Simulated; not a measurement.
# TeAs: convergence and cost, part 2 of 4

Aim, for TeAs: relax the cell with several choices of dispersion correction.

DFT r2SCAN, scalar-relativistic, plane waves, PAW for the base; runs at other levels say so in their headings and inputs. Steps at another level of theory say so in their titles or inputs.

## (4) Relaxation, dispersion correction: D3(BJ)+ATM

input.yaml reads:

```yaml
crystal:
  lattice:
    - [0.0, 2.967667, 2.967667]
    - [2.967667, 0.0, 2.967667]
    - [2.967667, 2.967667, 0.0]
  atoms:
    - { symbol: Te, position: [0.5, 0.5, 0.5] }
    - { symbol: As, position: [0.0, 0.0, 0.0] }
basis:
  ecutwfc: 500
kpoints:
  mp_grid: { grid: [12, 12, 12] }
hamiltonian:
  xc: r2scan
  dispersion: d3bjatm
scf:
  occupations: { method: gaussian, width: 0.1 }
output:
  forces: true
  stress: true
  eigenvalues: true
relax:
  adjacent_minimum: "off"
  f_tol: 0.01
  max_steps: 60
  cell: { stress_tol: 0.05 }
```

On the command line:

```console
dft run input.yaml --threads 1 --pin off --max-ram 2560MiB --backend cpu --events-out ev --progress --plain --runs-dir out
```

The log of the run:

```text
Warning: RAYON_NUM_THREADS=1 ignored (pool sized by the plan → 1); use --threads N
Engine: dft, x86_64-unknown-linux-gnu
Pseudopotentials: kind: paw
Pseudopotential: Te, paw, valence charge 16, recommended cutoff 500 eV (meta_gga), Te.paw
Pseudopotential: As, paw, valence charge 15, recommended cutoff 500 eV (meta_gga), As.paw
Functional definition: r2SCAN
  parameter k0 = 0.174
  parameter k1 = 0.065
  parameter a1 = 4.9479
  exchange = r2scan_x(k0 = k0, k1 = k1, a1 = a1)
  correlation = r2scan_c
Crystal: 2 atoms, lattice volume = 52.273 Å³
Basis set: ecut = 500 eV, 1363 PW (Γ), exchange–correlation on 128×128×128 points (64 copies of the dense FFT grid, shifted against one another)
Bands: 20, of which v1, the nominal top of the filled ones, is band 16 counted from 1 (15 counted from 0)
Symmetry: 48 space group operations
Space group: Fm-3m (ITA 225), of the structure as read, at distance tolerance 3.7e-5 Å
k-points: 72 of 1728
Non-local potential: Te, projectors of the file, l = 0: 2, l = 1: 2, l = 2: 2, l = 3: 2
Non-local potential: As, projectors of the file, l = 0: 2, l = 1: 2, l = 2: 3, l = 3: 1
PAW form: soft (Blöchl's): semilocal exchange-correlation on the pseudo side does not see the compensation charge
PAW frozen core: Te, regenerated for the run's functional (the file was generated under x = pbe(κ = 0.804, μ = 0.2195149727645171), c = pbe(β = 0.06672455060314922))
PAW frozen core: As, regenerated for the run's functional (the file was generated under x = pbe(κ = 0.804, μ = 0.2195149727645171), c = pbe(β = 0.06672455060314922))
PAW one-centre angular grid: Te, 590 points (default); XC on 160 Gauss nodes
PAW one-centre angular grid: As, 590 points (default); XC on 160 Gauss nodes
Initial density: superposition of atomic densities (neutral atoms: chi_scale 0, normalization atom), corrected by the library's trained network
Initial wavefunctions: pseudopotential atomic-orbital guess
Functional: x = r2scan, c = r2scan; τ floored in thin density (d = 2e-4 eV/Å³)
SCF iter   1: F=—  HF=-11859.459063 eV  |F-HF|=—  |Δ(HF+E_count)|=         —  Δρ=4.25e-3  dr2=1.90e-2  dr2_τ=7.29e-4  ethr=1.77e-3  ⟨swp⟩=5.5  Hψ=6860  notcnv=0
preconditioner: auto → Kerker (q_TF=auto, 2.501 Å⁻¹)  [metal: Δε(μ)=0.013 eV  Ē_g=10.635 eV  σ=0.100 eV  W_gap=0.07  n_scr=14 (ndim 8)  ℏωp=17.0 eV  f_vac=0.009  D(μ)=1.06/eV (n_scr^D=8)]
SCF iter   2: F=—  HF=-11859.465184 eV  |F-HF|=—  |Δ(HF+E_count)|=   6.12e-3  Δρ=2.33e-3  dr2=4.45e-3  dr2_τ=4.36e-5  ethr=6.14e-5  ⟨swp⟩=2.0  Hψ=3035  notcnv=0  defer=36
SCF iter   3: F=—  HF=-11859.464924 eV  |F-HF|=—  |Δ(HF+E_count)|=   2.60e-4  Δρ=1.15e-3  dr2=1.05e-3  dr2_τ=8.78e-6  ethr=1.44e-5  ⟨swp⟩=1.1  Hψ=1420  notcnv=0  defer=36
SCF iter   4: F=—  HF=-11859.464969 eV  |F-HF|=—  |Δ(HF+E_count)|=   4.46e-5  Δρ=3.44e-4  dr2=8.94e-5  dr2_τ=6.18e-7  ethr=3.40e-6  ⟨swp⟩=2.0  Hψ=1674  notcnv=0  defer=36
SCF iter   5: F=—  HF=-11859.464984 eV  |F-HF|=—  |Δ(HF+E_count)|=   1.57e-5  Δρ=1.07e-4  dr2=1.13e-5  dr2_τ=6.83e-8  ethr=2.88e-7  ⟨swp⟩=1.6  Hψ=1524  notcnv=0  defer=36
SCF iter   6: F=—  HF=-11859.464984 eV  |F-HF|=—  |Δ(HF+E_count)|=   3.82e-7  Δρ=2.58e-5  dr2=2.71e-7  dr2_τ=3.99e-9  ethr=3.66e-8  ⟨swp⟩=2.0  Hψ=1805  notcnv=0  defer=36
SCF iter   7: F=-11859.464984 eV  HF=-11859.464984 eV  |F-HF|=2.17e-9  |Δ(HF+E_count)|=  1.15e-10  Δρ=4.62e-6  dr2=7.92e-9  dr2_τ=3.76e-10  ethr=3.23e-10  ⟨swp⟩=7.8  Hψ=6569  notcnv=0
SCF 1 converged in 7 iterations: F = -11859.464984 eV  dr2 = 7.92e-9
relax step   1: F+E_penalty+E_count = -11859.46498406 eV  Δ(F+E_penalty+E_count) = +0.000e0 eV  max|allowed force component| = 1.463e-29 eV/Å  Δτ_max = 0.0000 Å  P = -2.080 GPa  Ω = 52.273 Å³  (7 SCF iters, dr2 threshold 1.00e-7 eV, accepted)
Crystal: 2 atoms, lattice volume = 49.343 Å³
Basis set: ecut = 500 eV, 1243 PW (Γ), exchange–correlation on 128×128×128 points (64 copies of the dense FFT grid, shifted against one another)
Initial density: handed on by an earlier stage of this run
Initial wavefunctions: those handed on with the density
iter 1 solved again at ethr=9.81e-6 eV; its pass at ethr=3.10e-3 eV (dr2=3.04e-3 eV) is discarded
SCF iter   1: F=—  HF=-11859.441446 eV  |F-HF|=—  |Δ(HF+E_count)|=         —  Δρ=1.79e-3  dr2=3.05e-3  dr2_τ=8.19e-3  ethr=9.81e-6  ⟨swp⟩=2.0  Hψ=8659  notcnv=0
preconditioner: auto → Kerker (q_TF=auto, 2.525 Å⁻¹)  [metal: Δε(μ)=0.051 eV  Ē_g=10.951 eV  σ=0.100 eV  W_gap=0.28  n_scr=14 (ndim 8)  ℏωp=17.5 eV  f_vac=0.003  D(μ)=1.11/eV (n_scr^D=8)]
SCF iter   2: F=—  HF=-11859.468028 eV  |F-HF|=—  |Δ(HF+E_count)|=   2.66e-2  Δρ=1.41e-3  dr2=1.66e-3  dr2_τ=7.74e-6  ethr=9.81e-6  ⟨swp⟩=2.8  Hψ=2451  notcnv=0
SCF iter   3: F=—  HF=-11859.468016 eV  |F-HF|=—  |Δ(HF+E_count)|=   1.21e-5  Δρ=4.59e-4  dr2=1.76e-4  dr2_τ=1.91e-6  ethr=5.35e-6  ⟨swp⟩=2.2  Hψ=2037  notcnv=0
SCF iter   4: F=—  HF=-11859.467949 eV  |F-HF|=—  |Δ(HF+E_count)|=   6.69e-5  Δρ=2.33e-4  dr2=4.19e-5  dr2_τ=3.36e-7  ethr=5.67e-7  ⟨swp⟩=2.0  Hψ=2201  notcnv=0
SCF iter   5: F=—  HF=-11859.467948 eV  |F-HF|=—  |Δ(HF+E_count)|=   8.15e-7  Δρ=1.02e-4  dr2=8.44e-6  dr2_τ=8.20e-8  ethr=1.35e-7  ⟨swp⟩=2.0  Hψ=1780  notcnv=0
SCF iter   6: F=—  HF=-11859.467948 eV  |F-HF|=—  |Δ(HF+E_count)|=   2.76e-7  Δρ=3.57e-5  dr2=8.52e-7  dr2_τ=1.05e-8  ethr=2.72e-8  ⟨swp⟩=2.6  Hψ=1845  notcnv=0
SCF iter   7: F=-11859.467949 eV  HF=-11859.467949 eV  |F-HF|=3.71e-8  |Δ(HF+E_count)|=   2.50e-7  Δρ=1.04e-5  dr2=3.55e-8  dr2_τ=1.02e-9  ethr=6.45e-10  ⟨swp⟩=5.9  Hψ=5983  notcnv=0
SCF 2 converged in 7 iterations: F = -11859.467949 eV  dr2 = 3.55e-8
relax step   2: F+E_penalty+E_count = -11859.46794857 eV  Δ(F+E_penalty+E_count) = -2.965e-3 eV  max|allowed force component| = 8.513e-30 eV/Å  Δτ_max = 0.0000 Å  P = +2.009 GPa  Ω = 49.343 Å³  energy of the carried Pulay correction = +3.287e-4 eV  (7 SCF iters, dr2 threshold 2.00e-7 eV, accepted)
Crystal: 2 atoms, lattice volume = 50.740 Å³
iter 1 solved again at ethr=2.36e-6 eV; its pass at ethr=3.10e-3 eV (dr2=7.31e-4 eV) is discarded
SCF iter   1: F=—  HF=-11859.467981 eV  |F-HF|=—  |Δ(HF+E_count)|=         —  Δρ=8.61e-4  dr2=7.43e-4  dr2_τ=2.01e-3  ethr=2.36e-6  ⟨swp⟩=2.0  Hψ=8611  notcnv=0
preconditioner: auto → LDOS  [metal: Δε(μ)=0.052 eV  Ē_g=10.758 eV  σ=0.100 eV  W_gap=0.28  n_scr=14 (ndim 8)  ℏωp=17.3 eV  f_vac=0.011  D(μ)=1.06/eV (n_scr^D=8)  β→1.0]
SCF iter   2: F=—  HF=-11859.475847 eV  |F-HF|=—  |Δ(HF+E_count)|=   7.87e-3  Δρ=3.55e-4  dr2=7.01e-5  dr2_τ=2.25e-6  ethr=2.36e-6  ⟨swp⟩=2.0  Hψ=2249  notcnv=0
preconditioner: auto → Kerker (q_TF=auto, 2.513 Å⁻¹)  [metal: Δε(μ)=0.045 eV  Ē_g=10.775 eV  σ=0.100 eV  W_gap=0.25  n_scr=14 (ndim 8)  ℏωp=17.3 eV  f_vac=0.009  D(μ)=1.06/eV (n_scr^D=8)  β→0.5]
SCF iter   3: F=—  HF=-11859.475868 eV  |F-HF|=—  |Δ(HF+E_count)|=   2.17e-5  Δρ=1.22e-4  dr2=9.50e-6  dr2_τ=2.50e-7  ethr=2.26e-7  ⟨swp⟩=2.0  Hψ=2193  notcnv=0
SCF iter   4: F=—  HF=-11859.475867 eV  |F-HF|=—  |Δ(HF+E_count)|=   8.69e-7  Δρ=6.33e-5  dr2=2.60e-6  dr2_τ=5.41e-8  ethr=3.06e-8  ⟨swp⟩=2.0  Hψ=2201  notcnv=0
SCF iter   5: F=—  HF=-11859.475869 eV  |F-HF|=—  |Δ(HF+E_count)|=   1.16e-6  Δρ=2.80e-5  dr2=4.92e-7  dr2_τ=7.61e-9  ethr=8.37e-9  ⟨swp⟩=2.0  Hψ=1815  notcnv=0
SCF iter   6: F=-11859.475869 eV  HF=-11859.475869 eV  |F-HF|=1.71e-9  |Δ(HF+E_count)|=   2.27e-7  Δρ=4.74e-6  dr2=1.37e-8  dr2_τ=2.37e-10  ethr=6.45e-10  ⟨swp⟩=5.4  Hψ=5926  notcnv=0
SCF 3 converged in 6 iterations: F = -11859.475869 eV  dr2 = 1.37e-8
relax step   3: F+E_penalty+E_count = -11859.47586882 eV  Δ(F+E_penalty+E_count) = -7.920e-3 eV  max|allowed force component| = 1.147e-29 eV/Å  Δτ_max = 0.0000 Å  P = -0.104 GPa  Ω = 50.740 Å³  energy of the carried Pulay correction = +1.696e-4 eV  (6 SCF iters, dr2 threshold 2.00e-7 eV, accepted)
Crystal: 2 atoms, lattice volume = 50.670 Å³
iter 1 solved again at ethr=6.73e-9 eV; its pass at ethr=3.10e-3 eV (dr2=2.09e-6 eV) is discarded
SCF iter   1: F=—  HF=-11859.475883 eV  |F-HF|=—  |Δ(HF+E_count)|=         —  Δρ=4.13e-5  dr2=1.75e-6  dr2_τ=4.90e-6  ethr=6.73e-9  ⟨swp⟩=2.9  Hψ=8098  notcnv=0
preconditioner: auto → Kerker (q_TF=auto, 2.514 Å⁻¹)  [metal: Δε(μ)=0.046 eV  Ē_g=10.784 eV  σ=0.100 eV  W_gap=0.25  n_scr=14 (ndim 8)  ℏωp=17.3 eV  f_vac=0.009  D(μ)=1.06/eV (n_scr^D=8)]
SCF iter   2: F=—  HF=-11859.475901 eV  |F-HF|=—  |Δ(HF+E_count)|=   1.80e-5  Δρ=3.31e-5  dr2=9.61e-7  dr2_τ=4.21e-9  ethr=5.63e-9  ⟨swp⟩=3.0  Hψ=2224  notcnv=0
SCF iter   3: F=—  HF=-11859.475901 eV  |F-HF|=—  |Δ(HF+E_count)|=   2.13e-8  Δρ=1.07e-5  dr2=9.25e-8  dr2_τ=1.14e-9  ethr=3.10e-9  ⟨swp⟩=2.7  Hψ=2211  notcnv=0
SCF iter   4: F=-11859.475901 eV  HF=-11859.475901 eV  |F-HF|=8.71e-9  |Δ(HF+E_count)|=   2.84e-8  Δρ=5.73e-6  dr2=2.63e-8  dr2_τ=1.84e-10  ethr=8.72e-11  ⟨swp⟩=5.9  Hψ=5846  notcnv=0
SCF 4 converged in 4 iterations: F = -11859.475901 eV  dr2 = 2.63e-8
relax step   4: F+E_penalty+E_count = -11859.47590065 eV  Δ(F+E_penalty+E_count) = -3.183e-5 eV  max|allowed force component| = 4.214e-29 eV/Å  Δτ_max = 0.0000 Å  P = -0.004 GPa  Ω = 50.670 Å³  energy of the carried Pulay correction = +1.776e-4 eV  (4 SCF iters, dr2 threshold 2.70e-8 eV, accepted)
Initial wavefunctions: pseudopotential atomic-orbital guess (no wavefunctions were taken with the density)
iter 1 solved again at ethr=3.32e-8 eV; its pass at ethr=3.10e-3 eV (dr2=1.03e-5 eV) is discarded
SCF iter   1: F=—  HF=-11859.475736 eV  |F-HF|=—  |Δ(HF+E_count)|=         —  Δρ=1.58e-5  dr2=3.70e-8  dr2_τ=1.00e-7  ethr=3.32e-8  ⟨swp⟩=3.3  Hψ=10733  notcnv=0
preconditioner: auto → Kerker (q_TF=auto, 2.514 Å⁻¹)  [metal: Δε(μ)=0.046 eV  Ē_g=10.783 eV  σ=0.100 eV  W_gap=0.25  n_scr=14 (ndim 8)  ℏωp=17.3 eV  f_vac=0.009  D(μ)=1.06/eV (n_scr^D=8)]
SCF iter   2: F=—  HF=-11859.475735 eV  |F-HF|=—  |Δ(HF+E_count)|=   8.38e-7  Δρ=8.52e-6  dr2=1.14e-8  dr2_τ=1.57e-9  ethr=1.19e-10  ⟨swp⟩=2.0  Hψ=2542  notcnv=0
SCF iter   3: F=—  HF=-11859.475735 eV  |F-HF|=—  |Δ(HF+E_count)|=   2.94e-8  Δρ=2.08e-6  dr2=1.51e-9  dr2_τ=6.38e-11  ethr=3.69e-11  ⟨swp⟩=2.0  Hψ=1841  notcnv=0
SCF iter   4: F=—  HF=-11859.475735 eV  |F-HF|=—  |Δ(HF+E_count)|=   1.31e-9  Δρ=5.33e-7  dr2=1.88e-10  dr2_τ=3.13e-12  ethr=4.87e-12  ⟨swp⟩=3.0  Hψ=2250  notcnv=0
SCF iter   5: F=—  HF=-11859.475735 eV  |F-HF|=—  |Δ(HF+E_count)|=  1.82e-12  Δρ=2.60e-7  dr2=2.73e-11  dr2_τ=9.32e-13  ethr=1.00e-12  ⟨swp⟩=2.0  Hψ=1876  notcnv=0
SCF iter   6: F=-11859.475735 eV  HF=-11859.475735 eV  |F-HF|=3.64e-12  |Δ(HF+E_count)|=  1.46e-11  Δρ=4.22e-8  dr2=8.72e-13  dr2_τ=1.08e-14  ethr=1.00e-12  ⟨swp⟩=6.1  Hψ=5851  notcnv=0
SCF 5 converged in 6 iterations: F = -11859.475735 eV  dr2 = 8.72e-13
relax step   5: F+E_penalty+E_count = -11859.47573496 eV  Δ(F+E_penalty+E_count) = +1.657e-4 eV  max|allowed force component| = 7.218e-29 eV/Å  Δτ_max = 0.0000 Å  P = -0.007 GPa  Ω = 50.670 Å³  stress off target by 6.95e-3 GPa  SCF on the basis re-selected at this cell (its energy is not comparable with the rows above)  (6 SCF iters)
basis re-selected at this cell: Δ(F+E_penalty+E_count) = +1.657e-4 eV, ΔP = -0.002 GPa vs the last step (what re-selecting the basis moved, of the pressure what is left beyond the Pulay correction that the steps carried, after the strain that the cell walked since its last selection, with what the two solves' SCF thresholds leave and, on support functions, any second-order correction that the steps lacked; it is no measure of the basis error at this ecutwfc). This SCF's stress stands 6.95e-3 GPa from its target on what of the cell is left free (relax.cell.stress_tol is 5.00e-2 GPa) and its largest allowed force component is 7.22e-29 eV/Å (relax.f_tol is 1.00e-2 eV/Å): within both
SCF converged after 6 iterations
Free energy (F): -11859.475735 eV
Harris-Foulkes:  -11859.475735 eV  (|F-HF|=3.64e-12)
Internal energy: -11859.470440 eV  (E = F + TS)
E sigma→0 (E₀):  -11859.473087 eV
Entropy (-TS):   -0.005295 eV (-2.648 meV/atom)
Fermi energy:    10.809955 eV
--- Per-component energies (eV) ---
  E_band       = -488.263300
  E_kinetic    = 282.272338
  E_local      = -2750.128946  (includes V_loc(G=0)·N_el)
  E_nonlocal   = -981.132851
  E_hartree    = 1657.308501
  E_xc         = -189.191339
  E_vxc        = -196.163566  (∫ρ·V_xc dr)
  E_paw        = -6532.847230  (= ΣΔE_a)
  E_vpaw       = -169.100993  (= ΣTr[D̂ρ^β])
  E_aug_tail   = -0.000042  (compensation charges beyond the density's cutoff)
  E_vtau       = 11.373812  (kinetic-family band-sum trace: ∫τ·v_τ [+ j·A + Jᵃ·Aᵃ] dr)
  E_ewald      = -3344.197466
  E_disp       = -0.380851  (pairwise vdW)
  E_core_change = -1.172552  (= ΣΔE_core)
  E_smearing   = -0.005295  (= −TS)
  E_closure    = 0.000000  (closes the sum)
  Σ components = -11859.475735   (vs F -11859.475735, Δ=0.00e0)
--- Forces (eV/Å), atoms counted from 1 ---
  atom   1  Te     0.00000000     0.00000000    -0.00000000
  atom   2  As    -0.00000000     0.00000000     0.00000000
  max |Σ_I F_I| component: 1.42e-28 eV/Å
--- Stress (GPa, compression-positive) ---
       -0.006946       0.000000      -0.000000
       -0.000000      -0.006946      -0.000000
       -0.000000      -0.000000      -0.006946
  P = ⅓ Tr σ = -0.0069 GPa (-0.069 kbar)
--- Band table (eV; the first three rows and the last of 72) ---
  k-point 0: bands = ["-27.6817", "-27.6817", "-27.6814", "-27.6814", "-27.6814", "-26.0530", "-26.0530", "-26.0511", "-26.0511", "-26.0511", "-4.2980", "3.8670", "7.9324", "7.9324", "7.9324", "13.3331", "13.3331", "13.3331", "16.1479", "16.1479"]
  k-point 1: bands = ["-27.6816", "-27.6816", "-27.6813", "-27.6812", "-27.6812", "-26.0532", "-26.0532", "-26.0511", "-26.0511", "-26.0511", "-4.2151", "3.5356", "7.9520", "7.9520", "8.1204", "12.9774", "12.9774", "13.0920", "16.0961", "16.3129"]
  k-point 2: bands = ["-27.6814", "-27.6814", "-27.6811", "-27.6806", "-27.6806", "-26.0538", "-26.0538", "-26.0511", "-26.0510", "-26.0510", "-3.9675", "2.7242", "8.0178", "8.0178", "8.5152", "12.1919", "12.1919", "12.5167", "16.1746", "16.7990"]
  k-point 71: bands = ["-27.6813", "-27.6799", "-27.6799", "-27.6793", "-27.6775", "-26.0557", "-26.0549", "-26.0510", "-26.0510", "-26.0504", "-1.0444", "-0.4819", "4.7030", "4.7030", "9.6356", "10.1711", "16.0223", "16.0223", "16.6603", "16.6603"]
--- Relaxed structure (4 steps of the walk, 4 accepted, 1 SCFs on fresh bases) ---
  F+E_penalty+E_count = -11859.47573496 eV   max|allowed force component| = 7.218e-29 eV/Å   (the final SCF, on the basis selected at the relaxed cell)
  cell:  # Å, volume = 50.6698 Å³
    - [-3.719547643172634e-33, 2.9370166906598363, 2.9370166906598363]
    - [2.9370166906598363, -6.623983642764265e-34, 2.9370166906598363]
    - [2.9370166906598363, 2.9370166906598363, 2.140130194657294e-33]
  atoms:
    - { symbol: Te, position: [0.49999999999999994, 0.49999999999999994, 0.49999999999999994] }
    - { symbol: As, position: [-2.7040460070127525e-36, 2.0280345052577585e-36, 1.0140172526400382e-35] }
```

Run time: 1.7 min. Hardware: 1 thread of Intel Xeon at 2.50GHz (Skylake/Cascade Lake), shared host; peak memory 0.57 GiB.

Relaxation path:

```csv
step,E - E(step 1) (eV/cell),largest force component (eV/Å),pressure (GPa),volume (Å³)
1,0.0000,0.0000,-2.08,52.27
2,-0.0030,0.0000,2.01,49.34
3,-0.0109,0.0000,-0.10,50.74
4,-0.0109,0.0000,0.00,50.67
5,-0.0108,0.0000,-0.01,50.67
```

Step 1 is the start. Step 5 repeats the geometry before it on a plane-wave basis chosen anew for that cell, so its energy need not be comparable with the rows above.

Lengths and angles in the start's conventional setting:

|  | before | after | change |
| --- | --- | --- | --- |
| a (Å) | 5.935 | 5.874 | -1.0 % |
| b (Å) | 5.935 | 5.874 | -1.0 % |
| c (Å) | 5.935 | 5.874 | -1.0 % |
| volume (Å³/atom) | 26.14 | 25.33 | -3.1 % |
| shortest distance (Å) | 2.968 | 2.937 | -1.0 % |
| space group (0.01 Å) | Fm-3m | Fm-3m | same |

Forces and stress were held to the start's 48 operations: a distortion of lower symmetry was not tested.

Read-out: -5929.7365 eV/atom at zero smearing, volume 25.33 Å³/atom and no gap on the mesh.

(Part 2 of 4 ends here.)
